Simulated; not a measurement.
# La₃AlC, space group Pm-3m: a charge-density difference against the sublattices

Program: an electronic-structure code, Python API.

The cells in order, each with its output:

In [1]:
```python
import warnings

import dft as az
import numpy as np
```

In [2]:
```python
vectors0 = np.array([
    [5.205131, 0.0, 0.0],
    [0.0, 5.205131, 0.0],
    [0.0, 0.0, 5.205131],
])
sites = [
    ("La", (0.5, 0.5, 0.0)),
    ("La", (0.5, 0.0, 0.5)),
    ("La", (0.0, 0.5, 0.5)),
    ("Al", (0.0, 0.0, 0.0)),
    ("C", (0.5, 0.5, 0.5)),
]
```

In [3]:
```python
def on_lattice(cell):
    crystal = az.Crystal(lattice=az.Lattice.of(cell))
    for symbol, position in sites:
        crystal = crystal.atom(symbol, position)
    return crystal
```

In [4]:
```python
warnings.simplefilter("ignore", az.DeckWarning)

# one cutoff and one grid for all runs, so that the fields can be subtracted
def solve(crystal):
    return (
        crystal.calculation()
        .functional("pbesol")
        .occupations("gaussian", width=0.05)  # fractional filling near the Fermi level
        .mixing("msr1", ndim=12, beta=0.6)
        .scf(extra_bands=8)
        .basis(460, grid_basis="typed")  # plane waves up to this kinetic energy
        .kpoints(5, 5, 5)
        .density()
        .run(threads=1)
    )


whole = solve(on_lattice(vectors0))
difference = whole.density().channels[0].density_e_per_ang3.copy()
binding = whole.report["free_energy_ev"]
for element in ["La", "Al", "C"]:
    part = az.Crystal(lattice=az.Lattice.of(vectors0))
    for symbol, position in sites:
        if symbol == element:
            part = part.atom(symbol, position)
    alone = solve(part)
    difference -= alone.density().channels[0].density_e_per_ang3
    binding -= alone.report["free_energy_ev"]
    print(f"{element} sublattice: {alone.report['n_electrons']:g} electrons, {alone.report['n_iterations']} iterations")
```
```text
La sublattice: 33 electrons, 7 iterations
Al sublattice: 3 electrons, 6 iterations
C sublattice: 4 electrons, 6 iterations
```

In [5]:
```python
voxel = abs(np.linalg.det(vectors0)) / difference.size
print(f"energy of the crystal less its unpolarised sublattices: {binding / len(sites):.4f} eV/atom")
print(f"net charge of the difference {difference.sum() * voxel:.5f} e, charge moved {0.5 * np.abs(difference).sum() * voxel:.3f} e")
print(f"extremes {difference.min():.4f} and {difference.max():.4f} e/A^3")
for (symbol, position) in sites:
    index = tuple(int(round(p * n)) % n for p, n in zip(position, difference.shape))
    print(f"  change of the pseudo-density at the grid point nearest {symbol}: {difference[index]:+.4f} e/A^3")
```
```text
energy of the crystal less its unpolarised sublattices: -3.1461 eV/atom
net charge of the difference 0.00000 e, charge moved 1.166 e
extremes -0.0448 and 0.1579 e/A^3
  change of the pseudo-density at the grid point nearest La: +0.0370 e/A^3
  change of the pseudo-density at the grid point nearest La: +0.0370 e/A^3
  change of the pseudo-density at the grid point nearest La: +0.0370 e/A^3
  change of the pseudo-density at the grid point nearest Al: -0.0360 e/A^3
  change of the pseudo-density at the grid point nearest C: +0.1579 e/A^3
```

Reading the output:
- These settings explore the input space; cutoff and mesh may be short of convergence.
- The mesh is modest for a metal, so energies can be off by several to tens of meV an atom and pressures by half a GPa or more; differences at equal mesh fare better.
- Grid values close to the nuclei reflect the PAW or pseudopotential construction, not the all-electron fields.
- This cell is a computed structure, which may not be the phase found in nature.
- Charge moved counts every rearrangement, bonding and polarisation too, and is no transfer between atoms; the bare sublattices are artificial references. Values near the nuclei depend on the potentials.
- Timing: 7.7 s on 1 thread of Arm Neoverse V1, with other jobs on the host, peak memory 0.44 GiB.

(Lines on the test bed's own set-up are left out of the output.)
